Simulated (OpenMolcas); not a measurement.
# Pd⁵⁺ among point charges: CASSCF and CASPT2 levels and susceptibility

Aim: the splitting of the states of Pd⁵⁺ in the field of 4 point charges, its lowest levels with spin-orbit coupling and its magnetic susceptibility.

Method: state-averaged CASSCF and CASPT2, spin-orbit coupling by RASSI with atomic mean-field integrals. Code: OpenMolcas 26.06.

## (1) The atom as given

| Item | Value |
| --- | --- |
| Species | Pd⁵⁺ (palladium, Z = 46, 41 electrons) |
| Basis | ANO-RCC-VTZP [7s6p4d2f1g], 68 functions |
| Scalar Hamiltonian | DKH2, point nucleus |
| Inactive shells | 1s 2s 2p 3s 3p 3d 4s 4p |
| Active space | 5 electrons in 5 orbitals (4d) |
| Some configurations of this space | 4d⁵ |
| Orbitals | optimised for each spin and parity, averaged over all roots |

The outer shells:

4d5
```
4d [↑ ][↑ ][↑ ][↑ ][↑ ]
```

The ion sits among 4 point charges of -1.5 e arranged as a square (D4h), 1.86 Å from the ion.

The work runs as a chain of OpenMolcas steps in one folder; each step below is one input file. Labels, J, g values, rates, χT and fits are worked out afterwards by a script from the matrices that RASSI stores. The input lists half of the charges; inversion (Group=XYZ) makes the rest.

## (2) One- and two-electron integrals

Input file a.inp:

```
&GATEWAY
Coord
1

Pd 0.0 0.0 0.0
Basis=ANO-RCC-VTZP
Group=XYZ
NoMove
AngMom=0.0 0.0 0.0
AMFI
XField
2 Angstrom 0
1.860000 0.000000 0.000000 -1.500000
0.000000 1.860000 0.000000 -1.500000
&SEWARD
```

Launch:

```
> OMP_NUM_THREADS=1 MOLCAS_MEM=1689 MOLCAS_PROJECT=a pymolcas a.inp > a.log
```

Standard output:

```text
Basis set label: PD.ANO-RCC...7S6P4D2F1G.

      Electronic valence basis set:
      ------------------
      Associated Effective Charge  46.000000 au
      Associated Actual Charge     46.000000 au
      Nuclear Model: Point charge

      Shell  nPrim  nBasis  Cartesian Spherical Contaminant
         s      21       7        X
         p      18       6        X
         d      13       4                 X
         f       6       2                 X
         g       4       1                 X
                  Relativistic Douglas-Kroll-Hess integrals:
                    - DKH order of Hamiltonian: 2
                    - DKH order of Properties : 0
                  Atomic mean-field integrals
```

## (3) Reference wave functions, sextets of even parity, 1 root

Input file a.inp:

```
&RASSCF
FileOrb=start.orb
Symmetry=1
Spin=6
nActEl=5 0 0
Inactive=9 9
Ras2=5 0
CIRoot=1 1 1
SDav=1
CIMx=300
Iter=120 100
PrWF=0.3
OrbListing=Nothing
MaxOrb=0
>>> COPY $Project.JobIph JOB001
```

start.orb holds the contracted functions of the basis, ordered by shell, or the orbitals of the step before.

Standard output, shortened:

```text
[...]
      Number of active orbitals                  5
[...]
      Spin quantum number                      2.5
[...]
      Active orbitals                            5   0
[...]
      Number of CSFs                             1
      Number of root(s) required                 1
[...]
      Convergence after  8 iterations
[...]
      Natural orbitals and occupation numbers for root  1
      sym 1:   1.000000   1.000000   1.000000   1.000000   1.000000
::    RASSCF root number  1 Total energy:  -5044.48422244
```

## (4) Reference wave functions, quartets of even parity, 24 roots

Input file a.inp:

```
&RASSCF
FileOrb=start.orb
Symmetry=1
Spin=4
nActEl=5 0 0
Inactive=9 9
Ras2=5 0
CIRoot=24 24 1
SDav=24
CIMx=300
Iter=120 100
PrWF=0.3
OrbListing=Nothing
MaxOrb=0
>>> COPY $Project.JobIph JOB002
```

Launch:

```
> OMP_NUM_THREADS=1 MOLCAS_MEM=1689 MOLCAS_PROJECT=a pymolcas a.inp > a.log
```

Standard output, shortened:

```text
[...]
      Number of active orbitals                  5
[...]
      Spin quantum number                      1.5
[...]
      Active orbitals                            5   0
[...]
      Number of CSFs                            24
      Number of root(s) required                24
[...]
      Convergence after  7 iterations
[...]
      Natural orbitals and occupation numbers for root  1
      sym 1:   0.987013   1.014046   1.004330   1.801519   0.193092
      Natural orbitals and occupation numbers for root  2
      sym 1:   1.014046   0.987013   1.801519   1.004330   0.193092
      Natural orbitals and occupation numbers for root  3
      sym 1:   1.000000   1.000000   1.743245   1.000000   0.256755
::    RASSCF root number  1 Total energy:  -5044.36135534
::    RASSCF root number  2 Total energy:  -5044.36135534
::    RASSCF root number  3 Total energy:  -5044.35966433
[...]
::    RASSCF root number 21 Total energy:  -5044.21305020
::    RASSCF root number 22 Total energy:  -5044.20653083
::    RASSCF root number 23 Total energy:  -5044.20653083
::    RASSCF root number 24 Total energy:  -5044.19376295
```

## (5) CASSCF: doublets of even parity, 75 roots

Input file a.inp:

```
&RASSCF
FileOrb=start.orb
Symmetry=1
Spin=2
nActEl=5 0 0
Inactive=9 9
Ras2=5 0
CIRoot=75 75 1
SDav=75
CIMx=300
Iter=120 100
PrWF=0.3
OrbListing=Nothing
MaxOrb=0
>>> COPY $Project.JobIph JOB003
```

Launch:

```
> OMP_NUM_THREADS=1 MOLCAS_MEM=1689 MOLCAS_PROJECT=a pymolcas a.inp > a.log
```

Standard output, shortened:

```text
[...]
      Number of active orbitals                  5
[...]
      Spin quantum number                      0.5
[...]
      Active orbitals                            5   0
[...]
      Number of CSFs                            75
      Number of root(s) required                75
[...]
      Convergence after  7 iterations
[...]
      Natural orbitals and occupation numbers for root  1
      sym 1:   1.064187   1.602004   0.510383   1.602004   0.221422
      Natural orbitals and occupation numbers for root  2
      sym 1:   1.091840   1.069458   0.898736   1.693050   0.246915
      Natural orbitals and occupation numbers for root  3
      sym 1:   1.091840   1.693050   0.898736   1.069458   0.246915
::    RASSCF root number  1 Total energy:  -5044.29160167
::    RASSCF root number  2 Total energy:  -5044.29036191
::    RASSCF root number  3 Total energy:  -5044.29036191
[...]
::    RASSCF root number 27 Total energy:  -5044.24530258
::    RASSCF root number 28 Total energy:  -5044.24099189
::    RASSCF root number 29 Total energy:  -5044.24099189
::    RASSCF root number 30 Total energy:  -5044.23789165
```

## (6) RASSI: spin-orbit coupling between the states

Input file a.inp:

```
&RASSI
NrOfJobIphs=3 1 24 75
1
1 2 3 4 5 6 7 8 9 10 11 12 13 14 15 16 17 18 19 20 21 22 23 24
1 2 3 4 5 6 7 8 9 10 11 12 13 14 15 16 17 18 19 20 21 22 23 24 25 26 27
28 29 30 31 32 33 34 35 36 37 38 39 40 41 42 43 44 45 46 47 48 49 50 51
52 53 54 55 56 57 58 59 60 61 62 63 64 65 66 67 68 69 70 71 72 73 74 75
IphNames
JOB001
JOB002
JOB003
EJob
SpinOrbit
DIPRint=1.0
SOCoupling=1000.0
Subsets=2
Property=9
'ANGMOM' 1 'ANGMOM' 2 'ANGMOM' 3 'MLTPL  1' 1 'MLTPL  1' 2 'MLTPL  1' 3
'AMFI' 1 'AMFI' 2 'AMFI' 3
SOProperty=3
'ANGMOM' 1 'ANGMOM' 2 'ANGMOM' 3
```

Launch:

```
> OMP_NUM_THREADS=1 MOLCAS_MEM=1689 MOLCAS_PROJECT=a pymolcas a.inp > a.log
```

Standard output:

```text
SPIN-FREE ENERGIES:
  (Shifted by EMIN (a.u.) =      -5044.4842224373)

 SF State       Relative EMIN(au)   Rel lowest level(eV)    D:o, cm**(-1)      L_eff

     1             0.0000000000        0.0000000000              0.0000         0.0
     2             0.1228670931        3.3433839283          26966.2100         3.5
     3             0.1228670931        3.3433839283          26966.2100         3.5
     4             0.1245581026        3.3893986396          27337.3436         3.6
     5             0.1379270634        3.7531865953          30271.4914         3.5
     6             0.1381790914        3.7600446281          30326.8052         3.8
     7             0.1415273264        3.8511547419          31061.6578         3.3
     8             0.1415273264        3.8511547419          31061.6578         3.3
     9             0.1493764313        4.0647397678          32784.3372         4.0
    10             0.1501035560        4.0845258398          32943.9226         4.0
    11             0.1527630964        4.1568956197          33527.6243         3.1
    12             0.1527630964        4.1568956197          33527.6243         3.1
    13             0.1698941671        4.6230558029          37287.4597         2.7
    14             0.1732987971        4.7157005045          38034.6896         2.4
    15             0.1828736374        4.9762451815          40136.1242         2.0
    16             0.1852126895        5.0398940322          40649.4868         2.0
    26             0.1926207642        5.2414780141          42275.3712         5.6
    27             0.1938605299        5.2752137582          42547.4683         5.6
    28             0.1938605299        5.2752137582          42547.4683         5.6
    29             0.1964771428        5.3464154213          43121.7485         5.6
    30             0.1985995461        5.4041689559          43587.5622         5.6
    17             0.1995191911        5.4291937736          43789.4009         1.8
    18             0.1995191911        5.4291937736          43789.4009         1.8
    31             0.2028338046        5.5193890002          44516.8745         5.7
    32             0.2028338046        5.5193890002          44516.8745         5.7
    33             0.2038672958        5.5475117294          44743.6996         5.7
    34             0.2054193785        5.5897460501          45084.3424         5.6
    35             0.2069640022        5.6317774028          45423.3481         5.2
    36             0.2083894196        5.6705649876          45736.1911         5.7
    37             0.2083894196        5.6705649876          45736.1911         5.7
    38             0.2092291235        5.6934144924          45920.4847         5.8
    39             0.2163433451        5.8870023253          47481.8759         3.4
    40             0.2163433451        5.8870023253          47481.8759         3.4
    41             0.2202128858        5.9922978913          48331.1419         4.0
    42             0.2217474991        6.0340568477          48667.9506         3.8
    43             0.2228842908        6.0649905259          48917.4476         4.3
    44             0.2232426101        6.0747408908          48996.0896         3.8
    45             0.2232426101        6.0747408908          48996.0896         3.8
    46             0.2289451910        6.2299160210          50247.6614         3.7
    47             0.2317166892        6.3053323305          50855.9350         4.1
Eigenvalues of complex Hamiltonian:
   -----------------------------------
  (Shifted by EMIN (a.u.) =      -5044.4842224373)

 SO State       Relative EMIN(au)   Rel lowest level(eV)    D:o, cm**(-1)     J-value

     1            -0.0024649708        0.0000000000              0.0000         2.5
     2            -0.0024649708        0.0000000000              0.0000         2.5
     3            -0.0024169771        0.0013059747             10.5334         2.1
     4            -0.0024169771        0.0013059747             10.5334         2.1
     5            -0.0023262050        0.0037760102             30.4556         1.2
     6            -0.0023262050        0.0037760102             30.4556         1.2
     7             0.1144598656        3.1816868866          25662.0354         3.8
     8             0.1144598656        3.1816868866          25662.0354         3.8
     9             0.1145353355        3.1837405261          25678.5991         3.4
    10             0.1145353355        3.1837405261          25678.5991         3.4
    11             0.1166511470        3.2413146893          26142.9660         2.8
    12             0.1166511470        3.2413146893          26142.9660         2.8
    13             0.1203405832        3.3417093644          26952.7037         3.0
    14             0.1203405832        3.3417093644          26952.7037         3.0
    15             0.1235058973        3.4278419469          27647.4098         2.8
    16             0.1235058973        3.4278419469          27647.4098         2.8
    17             0.1252129054        3.4742920036          28022.0548         2.5
    18             0.1252129054        3.4742920036          28022.0548         2.5
    19             0.1337866495        3.7075954661          29903.7741         2.7
    20             0.1337866495        3.7075954661          29903.7741         2.7
    21             0.1346558739        3.7312482680          30094.5468         3.3
    22             0.1346558739        3.7312482680          30094.5468         3.3
    23             0.1352782572        3.7481841793          30231.1442         3.5
    24             0.1352782572        3.7481841793          30231.1442         3.5
    25             0.1354041083        3.7516087625          30258.7653         3.1
    26             0.1354041083        3.7516087625          30258.7653         3.1
    27             0.1369562442        3.7938445328          30599.4198         2.2
    28             0.1369562442        3.7938445328          30599.4198         2.2
    29             0.1397824613        3.8707498179          31219.7027         2.9
    30             0.1397824613        3.8707498179          31219.7027         2.9
    31             0.1412223551        3.9099313229          31535.7229         3.0
    32             0.1412223551        3.9099313229          31535.7229         3.0
    33             0.1441632423        3.9899569424          32181.1730         3.4
    34             0.1441632423        3.9899569424          32181.1730         3.4
    35             0.1461945026        4.0452303493          32626.9831         3.2
    36             0.1461945026        4.0452303493          32626.9831         3.2
    37             0.1465002517        4.0535502065          32694.0873         2.1
    38             0.1465002517        4.0535502065          32694.0873         2.1
    39             0.1475220387        4.0813544468          32918.3436         3.8
    40             0.1475220387        4.0813544468          32918.3436         3.8
    41             0.1478234150        4.0895553151          32984.4881         3.9
Weights of the five most important spin-orbit-free states for each spin-orbit state.

 SO State  Total energy (au)           Spin-free states, spin, and weights
 -------------------------------------------------------------------------------------------------------
    1        -0.002465       1 2.5  0.9847   16 1.5  0.0058    5 1.5  0.0030   12 1.5  0.0009   11 1.5  0.0009
    2        -0.002465       1 2.5  0.9847   16 1.5  0.0058    5 1.5  0.0030   11 1.5  0.0009   12 1.5  0.0009
    3        -0.002417       1 2.5  0.9852   16 1.5  0.0038    5 1.5  0.0020   17 1.5  0.0015   18 1.5  0.0015
    4        -0.002417       1 2.5  0.9852   16 1.5  0.0038    5 1.5  0.0020   18 1.5  0.0015   17 1.5  0.0015
    5        -0.002326       1 2.5  0.9862   17 1.5  0.0028   18 1.5  0.0028   11 1.5  0.0015   12 1.5  0.0015
    6        -0.002326       1 2.5  0.9862   17 1.5  0.0028   18 1.5  0.0028   11 1.5  0.0015   12 1.5  0.0015
    7         0.114460       4 1.5  0.3188    2 1.5  0.3069    3 1.5  0.3069   13 1.5  0.0135    5 1.5  0.0066
    8         0.114460       4 1.5  0.3188    2 1.5  0.3069    3 1.5  0.3069   13 1.5  0.0135    5 1.5  0.0066
    9         0.114535       4 1.5  0.3822    3 1.5  0.2230    2 1.5  0.2230    6 1.5  0.0508    5 1.5  0.0243
   10         0.114535       4 1.5  0.3822    3 1.5  0.2230    2 1.5  0.2230    6 1.5  0.0508    5 1.5  0.0243
   11         0.116651       3 1.5  0.3804    2 1.5  0.3804    4 1.5  0.0697    8 1.5  0.0550    7 1.5  0.0550
   12         0.116651       3 1.5  0.3804    2 1.5  0.3804    4 1.5  0.0697    8 1.5  0.0550    7 1.5  0.0550
```

These steps took 23 s in all on 1 thread of Arm Neoverse V2, shared host.

States without spin-orbit coupling:

```
state  degeneracy  E (cm-1)  free-ion L (%)
  6A1           1         0         S (100)
   4E           2     26966          G (65)
  4B1           1     27337          G (65)
  4A2           1     30271          G (77)
  4B2           1     30327          G (83)
   4E           2     31062          G (62)
  4A1           1     32784         G (100)
  4A1           1     32944         G (100)
   4E           2     33528          G (55)
  4B1           1     37287          D (67)
  4B2           1     38035          D (80)
  4A1           1     40136         D (100)
  4A2           1     40649          P (77)
  2B2           1     42275          I (70)
   2E           2     42547          I (71)
  2A1           1     43122          I (73)
  2A2           1     43588          I (72)
   4E           2     43789          P (52)
   2E           2     44517          I (84)
  2B1           1     44744          I (85)
  2A1           1     45084          I (79)
  2B2           1     45423          I (68)
   2E           2     45736          I (84)
  2B1           1     45920          I (90)
```

With spin-orbit coupling:

| E (cm-1) | Degeneracy | Label | 2S+1 | g |
| --- | --- | --- | --- | --- |
| 0.0 | 2 | E1/2 | 6 | 2.00 5.99 5.99 |
| 10.5 | 2 | E3/2 | 6 | 0.16 0.16 5.98 |
| 30.5 | 2 | E3/2 | 6 | 0.16 0.16 9.98 |
| 25662 | 2 | E3/2 | 4 | 1.10 5.29 5.29 |
| 25679 | 2 | E1/2 | 4 | 2.16 2.98 2.98 |
| 26143 | 2 | E1/2 | 4 | 2.87 2.87 5.13 |
| 26953 | 2 | E3/2 | 4 | 1.55 2.72 2.72 |
| 27647 | 2 | E1/2 | 4 | 0.36 0.36 4.57 |
| 28022 | 2 | E3/2 | 4 | 0.55 0.55 0.98 |
| 29904 | 2 | E3/2 | 4 | 1.95 1.95 2.63 |
| 30095 | 2 | E3/2 | 4 | 0.97 2.89 2.89 |
| 30231 | 2 | E1/2 | 4 | 1.78 1.78 3.14 |
| 30259 | 2 | E1/2 | 4 | 2.53 2.53 7.70 |
| 30599 | 2 | E1/2 | 4 | 0.03 2.43 2.43 |
| 31220 | 2 | E1/2 | 4 | 0.79 0.79 5.15 |
| 31536 | 2 | E3/2 | 4 | 1.04 1.04 2.13 |
| 32181 | 2 | E3/2 | 4 | 0.52 0.52 6.64 |
| 32627 | 2 | E1/2 | 4 | 1.36 2.41 2.41 |
| 32694 | 2 | E3/2 | 4 | 0.31 0.31 6.03 |
| 32918 | 2 | E1/2 | 4 | 2.73 4.18 4.18 |
| 32984 | 2 | E3/2 | 4 | 0.13 0.13 5.95 |
| 33029 | 2 | E1/2 | 4 | 1.10 6.36 6.36 |
| 33127 | 2 | E1/2 | 4 | 2.85 3.45 3.45 |
| 33408 | 2 | E3/2 | 4 | 1.18 1.18 3.72 |

The table of states holds 24 of 76 computed; the rest, higher up, is left out. Principal g values are given for doublets only; a zero marks a field direction without first-order Zeeman splitting.

Powder χT (cm³ K/mol): 2.89 at 2 K, 3.52 at 5 K, 3.96 at 10 K, 4.21 at 20 K, 4.33 at 50 K, 4.35 at 100 K, 4.36 at 150 K, 4.36 at 200 K, 4.36 at 250 K, 4.36 at 300 K.

(Part 1 of 2 ends here.)
